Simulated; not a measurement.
# BCl₂FH₇NSi₂ (built from SMILES F.[SiH3]N([SiH3])B(Cl)Cl): search for a transition state

Wanted: the transition state of a four-centre ligand exchange (form B1–F8, Cl2–H7 and break B1–Cl2, H7–F8). The guess is relaxed with those distances held, a saddle search follows, and vibrations and two downhill relaxations check it.

Computed with an electronic-structure code, Gaussian basis. Level: PBE0-D4, def2-SVP first, then def2-TZVP.

152 further runs of the same task are left out: 152 set aside as unsound or not needed.

### Step 1. Where the work starts

The guess: 14 atoms, charge 0, spin multiplicity 1.

Atoms are counted from 1 here; the program's logs count them from 0.

Bond lengths: B1–Cl2 2.010 Å, B1–Cl3 1.716 Å, B1–N4 1.389 Å, Cl2–H7 1.495 Å, N4–Si5 1.772 Å, N4–Si6 1.767 Å, Si5–H9 1.459 Å, Si5–H10 1.461 Å, Si5–H11 1.460 Å, Si6–H12 1.462 Å, Si6–H13 1.461 Å, Si6–H14 1.459 Å. Angles: Cl2–B1–Cl3 111.0°, Cl2–B1–N4 117.8°, Cl3–B1–N4 123.3°, B1–Cl2–H7 68.0°, B1–N4–Si5 115.6°, B1–N4–Si6 122.1°, Si5–N4–Si6 121.2°, N4–Si5–H9 104.0°, N4–Si5–H10 106.9°, N4–Si5–H11 109.2°, H9–Si5–H10 111.7°, H9–Si5–H11 111.8°, H10–Si5–H11 112.7°, N4–Si6–H12 107.8°, N4–Si6–H13 107.8°, N4–Si6–H14 105.0°, H12–Si6–H13 111.7°, H12–Si6–H14 111.0° and more.

Coordinates:

```csv
atom,x (Å),y (Å),z (Å)
B1,0.4226,0.2423,-1.1434
Cl2,2.3720,-0.1347,-1.4550
Cl3,-0.4276,0.3540,-2.6302
N4,-0.1504,-0.2347,0.0283
Si5,-1.8411,-0.7486,-0.1004
Si6,0.6305,-0.0408,1.6013
H7,2.1264,1.2984,-1.1055
F8,1.1214,1.9513,-0.8038
H9,-2.1604,-1.2470,1.2331
H10,-1.8861,-1.8130,-1.1003
H11,-2.6659,0.4004,-0.4625
H12,2.0679,-0.2289,1.4128
H13,0.3221,1.3003,2.0911
H14,0.0686,-1.0990,2.4347
```

Distances that are to change: B1–F8 1.88 Å, Cl2–H7 1.50 Å, B1–Cl2 2.01 Å, H7–F8 1.24 Å.

### Step 2. Constrained relaxation of the guess

hold/in.yaml reads:

```yaml
crystal:
  periodic: [false, false, false]
  atoms:
    - {symbol: B, position_ang: [0.422600, 0.242300, -1.143400]}
    - {symbol: Cl, position_ang: [2.372000, -0.134700, -1.455000]}
    - {symbol: Cl, position_ang: [-0.427600, 0.354000, -2.630200]}
    - {symbol: N, position_ang: [-0.150400, -0.234700, 0.028300]}
    - {symbol: Si, position_ang: [-1.841100, -0.748600, -0.100400]}
    - {symbol: Si, position_ang: [0.630500, -0.040800, 1.601300]}
    - {symbol: H, position_ang: [2.126400, 1.298400, -1.105500]}
    - {symbol: F, position_ang: [1.121400, 1.951300, -0.803800]}
    - {symbol: H, position_ang: [-2.160400, -1.247000, 1.233100]}
    - {symbol: H, position_ang: [-1.886100, -1.813000, -1.100300]}
    - {symbol: H, position_ang: [-2.665900, 0.400400, -0.462500]}
    - {symbol: H, position_ang: [2.067900, -0.228900, 1.412800]}
    - {symbol: H, position_ang: [0.322100, 1.300300, 2.091100]}
    - {symbol: H, position_ang: [0.068600, -1.099000, 2.434700]}
basis:
  gaussian: {orbitals: def2-SVP}
hamiltonian: {xc: pbe0, dispersion: d4}
relax: {f_tol: 0.04, max_steps: 150, escape_saddle: false, constraints: [{distance: [0, 7]}, {distance: [1, 6]}, {distance: [0, 1]}, {distance: [6, 7]}]}
```

Launch:

```
$ dft run in.yaml --threads 4 --pin off --events-out ev --progress --plain --max-ram 46080MiB --backend cpu
```

The program printed:

```text
Functional definition: PBE0
  name "PBE0"
  cite "Adamo & Barone, J. Chem. Phys. 110, 6158 (1999) doi:10.1063/1.478522"
  cite "Perdew, Burke & Ernzerhof, Phys. Rev. Lett. 77, 3865 (1996) doi:10.1103/PhysRevLett.77.3865"
  parent pbe
  parameter a = 0.25
  parameter kappa = 0.804
  parameter beta = 0.06672455060314922
  exchange = (1 - a)*pbe_x(kappa = kappa, mu = beta*pi^2/3) + a*exact_x
  correlation = pbe_c(beta = beta)
1537 factors; integrals over basis functions are off by at most 6.0e-4 eV
mean field evaluation 1: about -45758.2412 eV, gradient 5.5e1 eV
mean field evaluation 2: about -45748.0267 eV, gradient 8.7e1 eV
mean field evaluation 4: about -45763.9962 eV, gradient 3.1e0 eV
mean field evaluation 8: about -45764.0674 eV, gradient 7.5e-2 eV
mean field evaluation 16: about -45764.0674 eV, gradient 1.6e-5 eV
mean field -45764.06738852 eV, -1681.7984565291 hartree, gradient 1.6e-5 eV, S^2 0.000000; 0 other end points of the search recorded, 0 dependent functions left out
the calculation of the forces begins
reference -45764.06741893 eV, -1681.7984576465 hartree; 45, 45 occupied and 104, 104 virtual orbitals, 1537 factors
relax step   1: F+E_penalty+E_count = -45764.49668956 eV  Δ(F+E_penalty+E_count) = +0.000e0 eV  max|allowed force component| = 1.211e0 eV/Å  Δτ_max = 0.0000 Å  (27 SCF iters, accepted)
  distance B 0 - F 7 held at 1.877320 Å   reaction = +1.1600e0 eV/Å
  distance Cl 1 - H 6 held at 1.495408 Å   reaction = -7.3050e-1 eV/Å
  distance B 0 - Cl 1 held at 2.009822 Å   reaction = +2.6179e-1 eV/Å
  distance H 6 - F 7 held at 1.235850 Å   reaction = +1.4485e0 eV/Å
these checks for a lower state are left out or cut short: starts, cluster_reference, orbital_swaps, neighbouring_geometries, increment
1537 factors; integrals over basis functions are off by at most 6.7e-4 eV
mean field -45764.21373079 eV, -1681.8038345084 hartree, gradient 1.4e-5 eV, S^2 0.000000; 0 other end points of the search recorded, 0 dependent functions left out
the calculation of the forces begins
reference -45764.21376145 eV, -1681.8038356350 hartree; 45, 45 occupied and 104, 104 virtual orbitals, 1537 factors
relax step   2: F+E_penalty+E_count = -45764.63810610 eV  Δ(F+E_penalty+E_count) = -1.414e-1 eV  max|allowed force component| = 4.869e-1 eV/Å  Δτ_max = 0.0973 Å  (31 SCF iters, accepted)
  distance B 0 - F 7 held at 1.877320 Å   reaction = +1.1241e0 eV/Å
  distance Cl 1 - H 6 held at 1.495408 Å   reaction = -6.2988e-1 eV/Å
  distance B 0 - Cl 1 held at 2.009822 Å   reaction = +1.6714e-1 eV/Å
  distance H 6 - F 7 held at 1.235850 Å   reaction = +1.5019e0 eV/Å
these checks for a lower state are left out or cut short: starts, cluster_reference, orbital_swaps, neighbouring_geometries, increment
1537 factors; integrals over basis functions are off by at most 6.9e-4 eV
mean field -45764.22738004 eV, -1681.8043361091 hartree, gradient 1.4e-5 eV, S^2 0.000000; 0 other end points of the search recorded, 0 dependent functions left out
the calculation of the forces begins
reference -45764.22741075 eV, -1681.8043372374 hartree; 45, 45 occupied and 104, 104 virtual orbitals, 1537 factors
relax step   3: F+E_penalty+E_count = -45764.65109701 eV  Δ(F+E_penalty+E_count) = -1.299e-2 eV  max|allowed force component| = 1.436e-1 eV/Å  Δτ_max = 0.0380 Å  (31 SCF iters, accepted)
  distance B 0 - F 7 held at 1.877320 Å   reaction = +1.0776e0 eV/Å
  distance Cl 1 - H 6 held at 1.495408 Å   reaction = -6.0188e-1 eV/Å
  distance B 0 - Cl 1 held at 2.009822 Å   reaction = +6.7177e-2 eV/Å
  distance H 6 - F 7 held at 1.235850 Å   reaction = +1.5397e0 eV/Å
these checks for a lower state are left out or cut short: starts, cluster_reference, orbital_swaps, neighbouring_geometries, increment
1537 factors; integrals over basis functions are off by at most 7.0e-4 eV
mean field evaluation 32: about -45764.1869 eV, gradient 5.9e-2 eV
mean field -45764.23504764 eV, -1681.8046178881 hartree, gradient 1.5e-5 eV, S^2 0.000000; 0 other end points of the search recorded, 0 dependent functions left out
the calculation of the forces begins
reference -45764.23507844 eV, -1681.8046190199 hartree; 45, 45 occupied and 104, 104 virtual orbitals, 1537 factors
relax step   4: F+E_penalty+E_count = -45764.65889472 eV  Δ(F+E_penalty+E_count) = -7.798e-3 eV  max|allowed force component| = 2.076e-1 eV/Å  Δτ_max = 0.1236 Å  (31 SCF iters, accepted)
  distance B 0 - F 7 held at 1.877320 Å   reaction = +1.0073e0 eV/Å
  distance Cl 1 - H 6 held at 1.495408 Å   reaction = -5.6045e-1 eV/Å
  distance B 0 - Cl 1 held at 2.009822 Å   reaction = +2.2342e-2 eV/Å
  distance H 6 - F 7 held at 1.235850 Å   reaction = +1.4884e0 eV/Å
these checks for a lower state are left out or cut short: starts, cluster_reference, orbital_swaps, neighbouring_geometries, increment
1537 factors; integrals over basis functions are off by at most 7.0e-4 eV
mean field -45764.23913680 eV, -1681.8047681620 hartree, gradient 1.4e-5 eV, S^2 0.000000; 0 other end points of the search recorded, 0 dependent functions left out
the calculation of the forces begins
reference -45764.23916768 eV, -1681.8047692966 hartree; 45, 45 occupied and 104, 104 virtual orbitals, 1537 factors
relax step   5: F+E_penalty+E_count = -45764.66266735 eV  Δ(F+E_penalty+E_count) = -3.773e-3 eV  max|allowed force component| = 8.737e-2 eV/Å  Δτ_max = 0.0964 Å  (30 SCF iters, accepted)
  distance B 0 - F 7 held at 1.877320 Å   reaction = +1.0631e0 eV/Å
  distance Cl 1 - H 6 held at 1.495408 Å   reaction = -5.7822e-1 eV/Å
  distance B 0 - Cl 1 held at 2.009822 Å   reaction = +2.2796e-2 eV/Å
  distance H 6 - F 7 held at 1.235850 Å   reaction = +1.4665e0 eV/Å
these checks for a lower state are left out or cut short: starts, cluster_reference, orbital_swaps, neighbouring_geometries, increment
1537 factors; integrals over basis functions are off by at most 7.0e-4 eV
mean field -45764.24164021 eV, -1681.8048601606 hartree, gradient 1.5e-5 eV, S^2 0.000000; 0 other end points of the search recorded, 0 dependent functions left out
the calculation of the forces begins
reference -45764.24167106 eV, -1681.8048612945 hartree; 45, 45 occupied and 104, 104 virtual orbitals, 1537 factors
relax step   6: F+E_penalty+E_count = -45764.66484974 eV  Δ(F+E_penalty+E_count) = -2.182e-3 eV  max|allowed force component| = 7.455e-2 eV/Å  Δτ_max = 0.0511 Å  (31 SCF iters, accepted)
  distance B 0 - F 7 held at 1.877320 Å   reaction = +1.0732e0 eV/Å
  distance Cl 1 - H 6 held at 1.495408 Å   reaction = -5.7877e-1 eV/Å
  distance B 0 - Cl 1 held at 2.009822 Å   reaction = +1.6270e-2 eV/Å
  distance H 6 - F 7 held at 1.235850 Å   reaction = +1.4833e0 eV/Å
these checks for a lower state are left out or cut short: starts, cluster_reference, orbital_swaps, neighbouring_geometries, increment
1537 factors; integrals over basis functions are off by at most 6.9e-4 eV
mean field -45764.24269209 eV, -1681.8048988165 hartree, gradient 1.5e-5 eV, S^2 0.000000; 0 other end points of the search recorded, 0 dependent functions left out
the calculation of the forces begins
reference -45764.24272294 eV, -1681.8048999502 hartree; 45, 45 occupied and 104, 104 virtual orbitals, 1537 factors
relax step   7: F+E_penalty+E_count = -45764.66627067 eV  Δ(F+E_penalty+E_count) = -1.421e-3 eV  max|allowed force component| = 6.392e-2 eV/Å  Δτ_max = 0.0299 Å  (31 SCF iters, accepted)
  distance B 0 - F 7 held at 1.877320 Å   reaction = +1.0690e0 eV/Å
  distance Cl 1 - H 6 held at 1.495408 Å   reaction = -5.7002e-1 eV/Å
  distance B 0 - Cl 1 held at 2.009822 Å   reaction = +1.3498e-2 eV/Å
  distance H 6 - F 7 held at 1.235850 Å   reaction = +1.4898e0 eV/Å
these checks for a lower state are left out or cut short: starts, cluster_reference, orbital_swaps, neighbouring_geometries, increment
1537 factors; integrals over basis functions are off by at most 6.9e-4 eV
mean field evaluation 64: about -45764.2431 eV, gradient 1.5e-5 eV
mean field -45764.24310385 eV, -1681.8049139484 hartree, gradient 1.5e-5 eV, S^2 0.000000; 0 other end points of the search recorded, 0 dependent functions left out
the calculation of the forces begins
reference -45764.24313468 eV, -1681.8049150815 hartree; 45, 45 occupied and 104, 104 virtual orbitals, 1537 factors
relax step   8: F+E_penalty+E_count = -45764.66660331 eV  Δ(F+E_penalty+E_count) = -3.326e-4 eV  max|allowed force component| = 1.277e-2 eV/Å  Δτ_max = 0.0256 Å  (31 SCF iters, accepted)
  distance B 0 - F 7 held at 1.877320 Å   reaction = +1.0773e0 eV/Å
  distance Cl 1 - H 6 held at 1.495408 Å   reaction = -5.7697e-1 eV/Å
  distance B 0 - Cl 1 held at 2.009822 Å   reaction = +2.1809e-2 eV/Å
  distance H 6 - F 7 held at 1.235850 Å   reaction = +1.4944e0 eV/Å
these checks for a lower state are left out or cut short: starts, cluster_reference, orbital_swaps, neighbouring_geometries, increment
1537 factors; integrals over basis functions are off by at most 6.8e-4 eV
mean field -45764.24355833 eV, -1681.8049306501 hartree, gradient 1.5e-5 eV, S^2 0.000000; 0 other end points of the search recorded, 0 dependent functions left out
the calculation of the forces begins
reference -45764.24358909 eV, -1681.8049317806 hartree; 45, 45 occupied and 104, 104 virtual orbitals, 1537 factors
relax step   9: F+E_penalty+E_count = -45764.66695261 eV  Δ(F+E_penalty+E_count) = -3.493e-4 eV  max|allowed force component| = 6.300e-2 eV/Å  Δτ_max = 0.0595 Å  (31 SCF iters, accepted)
  distance B 0 - F 7 held at 1.877320 Å   reaction = +1.0848e0 eV/Å
  distance Cl 1 - H 6 held at 1.495408 Å   reaction = -5.8490e-1 eV/Å
  distance B 0 - Cl 1 held at 2.009822 Å   reaction = +3.3644e-2 eV/Å
  distance H 6 - F 7 held at 1.235850 Å   reaction = +1.4993e0 eV/Å
these checks for a lower state are left out or cut short: starts, cluster_reference, orbital_swaps, neighbouring_geometries, increment
1537 factors; integrals over basis functions are off by at most 6.7e-4 eV
mean field -45764.24393697 eV, -1681.8049445649 hartree, gradient 1.5e-5 eV, S^2 0.000000; 0 other end points of the search recorded, 0 dependent functions left out
the calculation of the forces begins
reference -45764.24396764 eV, -1681.8049456920 hartree; 45, 45 occupied and 104, 104 virtual orbitals, 1537 factors
relax step  10: F+E_penalty+E_count = -45764.66721578 eV  Δ(F+E_penalty+E_count) = -2.632e-4 eV  max|allowed force component| = 6.691e-2 eV/Å  Δτ_max = 0.0436 Å  (31 SCF iters, accepted)
  distance B 0 - F 7 held at 1.877320 Å   reaction = +1.0884e0 eV/Å
  distance Cl 1 - H 6 held at 1.495408 Å   reaction = -5.9001e-1 eV/Å
  distance B 0 - Cl 1 held at 2.009822 Å   reaction = +3.5600e-2 eV/Å
  distance H 6 - F 7 held at 1.235850 Å   reaction = +1.5098e0 eV/Å
these checks for a lower state are left out or cut short: starts, cluster_reference, orbital_swaps, neighbouring_geometries, increment
1537 factors; integrals over basis functions are off by at most 6.5e-4 eV
mean field -45764.24446309 eV, -1681.8049638996 hartree, gradient 1.4e-5 eV, S^2 0.000000; 0 other end points of the search recorded, 0 dependent functions left out
the calculation of the forces begins
reference -45764.24449361 eV, -1681.8049650211 hartree; 45, 45 occupied and 104, 104 virtual orbitals, 1537 factors
relax step  11: F+E_penalty+E_count = -45764.66754729 eV  Δ(F+E_penalty+E_count) = -3.315e-4 eV  max|allowed force component| = 6.393e-2 eV/Å  Δτ_max = 0.0626 Å  (30 SCF iters, accepted)
  distance B 0 - F 7 held at 1.877320 Å   reaction = +1.0860e0 eV/Å
  distance Cl 1 - H 6 held at 1.495408 Å   reaction = -5.9386e-1 eV/Å
  distance B 0 - Cl 1 held at 2.009822 Å   reaction = +4.0024e-2 eV/Å
  distance H 6 - F 7 held at 1.235850 Å   reaction = +1.5191e0 eV/Å
these checks for a lower state are left out or cut short: starts, cluster_reference, orbital_swaps, neighbouring_geometries, increment
1537 factors; integrals over basis functions are off by at most 6.4e-4 eV
mean field -45764.24479980 eV, -1681.8049762735 hartree, gradient 1.5e-5 eV, S^2 0.000000; 0 other end points of the search recorded, 0 dependent functions left out
the calculation of the forces begins
reference -45764.24483026 eV, -1681.8049773929 hartree; 45, 45 occupied and 104, 104 virtual orbitals, 1537 factors
relax step  12: F+E_penalty+E_count = -45764.66785249 eV  Δ(F+E_penalty+E_count) = -3.052e-4 eV  max|allowed force component| = 5.756e-2 eV/Å  Δτ_max = 0.0299 Å  (31 SCF iters, accepted)
  distance B 0 - F 7 held at 1.877320 Å   reaction = +1.0865e0 eV/Å
  distance Cl 1 - H 6 held at 1.495408 Å   reaction = -5.9943e-1 eV/Å
  distance B 0 - Cl 1 held at 2.009822 Å   reaction = +4.1063e-2 eV/Å
  distance H 6 - F 7 held at 1.235850 Å   reaction = +1.5269e0 eV/Å
these checks for a lower state are left out or cut short: starts, cluster_reference, orbital_swaps, neighbouring_geometries, increment
1537 factors; integrals over basis functions are off by at most 6.1e-4 eV
mean field evaluation 96: about -45764.2453 eV, gradient 2.1e-1 eV
mean field -45764.24545488 eV, -1681.8050003473 hartree, gradient 1.5e-5 eV, S^2 0.000000; 0 other end points of the search recorded, 0 dependent functions left out
the calculation of the forces begins
reference -45764.24548523 eV, -1681.8050014626 hartree; 45, 45 occupied and 104, 104 virtual orbitals, 1537 factors
relax step  13: F+E_penalty+E_count = -45764.66833367 eV  Δ(F+E_penalty+E_count) = -4.812e-4 eV  max|allowed force component| = 4.817e-2 eV/Å  Δτ_max = 0.0768 Å  (31 SCF iters, accepted)
  distance B 0 - F 7 held at 1.877320 Å   reaction = +1.0841e0 eV/Å
  distance Cl 1 - H 6 held at 1.495408 Å   reaction = -6.0770e-1 eV/Å
  distance B 0 - Cl 1 held at 2.009822 Å   reaction = +4.9376e-2 eV/Å
  distance H 6 - F 7 held at 1.235850 Å   reaction = +1.5396e0 eV/Å
these checks for a lower state are left out or cut short: starts, cluster_reference, orbital_swaps, neighbouring_geometries, increment
1537 factors; integrals over basis functions are off by at most 6.0e-4 eV
mean field -45764.24566348 eV, -1681.8050080131 hartree, gradient 1.5e-5 eV, S^2 0.000000; 0 other end points of the search recorded, 0 dependent functions left out
the calculation of the forces begins
reference -45764.24569382 eV, -1681.8050091281 hartree; 45, 45 occupied and 104, 104 virtual orbitals, 1537 factors
relax step  14: F+E_penalty+E_count = -45764.66852688 eV  Δ(F+E_penalty+E_count) = -1.932e-4 eV  max|allowed force component| = 4.013e-2 eV/Å  Δτ_max = 0.0381 Å  (31 SCF iters, accepted)
  distance B 0 - F 7 held at 1.877320 Å   reaction = +1.0830e0 eV/Å
  distance Cl 1 - H 6 held at 1.495408 Å   reaction = -6.1129e-1 eV/Å
  distance B 0 - Cl 1 held at 2.009822 Å   reaction = +5.5488e-2 eV/Å
  distance H 6 - F 7 held at 1.235850 Å   reaction = +1.5425e0 eV/Å
these checks for a lower state are left out or cut short: starts, cluster_reference, orbital_swaps, neighbouring_geometries, increment
1537 factors; integrals over basis functions are off by at most 5.9e-4 eV
mean field -45764.24592159 eV, -1681.8050174986 hartree, gradient 1.8e-5 eV, S^2 0.000000; 0 other end points of the search recorded, 0 dependent functions left out
the calculation of the forces begins
reference -45764.24595194 eV, -1681.8050186138 hartree; 45, 45 occupied and 104, 104 virtual orbitals, 1537 factors
relax step  15: F+E_penalty+E_count = -45764.66877530 eV  Δ(F+E_penalty+E_count) = -2.484e-4 eV  max|allowed force component| = 2.279e-2 eV/Å  Δτ_max = 0.0096 Å  (24 SCF iters, accepted)
  distance B 0 - F 7 held at 1.877320 Å   reaction = +1.0893e0 eV/Å
  distance Cl 1 - H 6 held at 1.495408 Å   reaction = -6.1395e-1 eV/Å
  distance B 0 - Cl 1 held at 2.009822 Å   reaction = +5.4371e-2 eV/Å
  distance H 6 - F 7 held at 1.235850 Å   reaction = +1.5477e0 eV/Å
1537 factors; integrals over basis functions are off by at most 5.9e-4 eV
mean field evaluation 128: about -45764.2459 eV, gradient 2.3e-4 eV
mean field -45764.24592159 eV, -1681.8050174986 hartree, gradient 1.8e-5 eV, S^2 0.000000; 1 other end points of the search recorded, 0 dependent functions left out
the calculation of the forces begins
reference -45764.24595194 eV, -1681.8050186138 hartree; 45, 45 occupied and 104, 104 virtual orbitals, 1537 factors
Total energy: -45764.66880565 eV, -1681.8205582009 hartree
Atom 0 at     0.475305     0.242905    -1.193340 Å, force     0.498945     0.958016     0.195957 eV/Å
Atom 1 at     2.398260    -0.279777    -1.454927 Å, force     0.024911    -0.580167    -0.128815 eV/Å
Atom 2 at    -0.349597     0.354903    -2.746295 Å, force     0.003004    -0.001925     0.002685 eV/Å
Atom 3 at    -0.148057    -0.195862    -0.012744 Å, force     0.003574     0.005114    -0.004988 eV/Å
Atom 4 at    -1.858426    -0.668857    -0.087254 Å, force    -0.002205    -0.005804     0.001026 eV/Å
Atom 5 at     0.603163    -0.052031     1.587621 Å, force     0.004382     0.002200     0.022537 eV/Å
Atom 6 at     2.194795     1.167501    -1.138331 Å, force    -1.261237     1.536527     0.470684 eV/Å
Atom 7 at     1.252467     1.921196    -0.871335 Å, force     0.729470    -1.916567    -0.529625 eV/Å
Atom 8 at    -2.209541    -1.062685     1.310464 Å, force     0.002671     0.001735    -0.008385 eV/Å
Atom 9 at    -2.045896    -1.833338    -0.997089 Å, force     0.001355     0.008854     0.003776 eV/Å
Atom 10 at    -2.727440     0.464177    -0.511464 Å, force     0.002518    -0.004397     0.001686 eV/Å
Atom 11 at     2.035612     0.315769     1.434491 Å, force    -0.022793    -0.003662     0.002251 eV/Å
Atom 12 at    -0.111774     0.988020     2.385222 Å, force     0.013061    -0.020931    -0.016467 eV/Å
Atom 13 at     0.491127    -1.361921     2.295181 Å, force     0.002343     0.021009    -0.012321 eV/Å
Dipole moment:     0.053726    -0.234062     0.188248 e Å
```

Run time: 94 s. Hardware: 4 threads of AMD EPYC 7R13, shared host.

Along the way:

```csv
step,energy from step 1 (eV),largest force component (eV/Å)
1,0.0000,1.2113
2,-0.1414,0.4869
3,-0.1544,0.1436
4,-0.1622,0.2076
5,-0.1660,0.0874
6,-0.1682,0.0745
7,-0.1696,0.0639
8,-0.1699,0.0128
9,-0.1703,0.0630
10,-0.1705,0.0669
11,-0.1709,0.0639
12,-0.1712,0.0576
13,-0.1716,0.0482
14,-0.1718,0.0401
15,-0.1721,0.0228
```

Distances of close pairs at the start and the end, largest changes first:

```csv
bond,before (Å),after (Å),change (Å)
B1–Cl3,1.716,1.762,+0.046
Si5–H9,1.459,1.494,+0.035
Si6–H14,1.459,1.493,+0.034
Si6–H13,1.461,1.493,+0.032
Si5–H11,1.460,1.490,+0.030
Si5–H10,1.461,1.490,+0.029
Si6–H12,1.462,1.487,+0.025
B1–N4,1.389,1.405,+0.017
```

(Continued in part 2 of 3.)
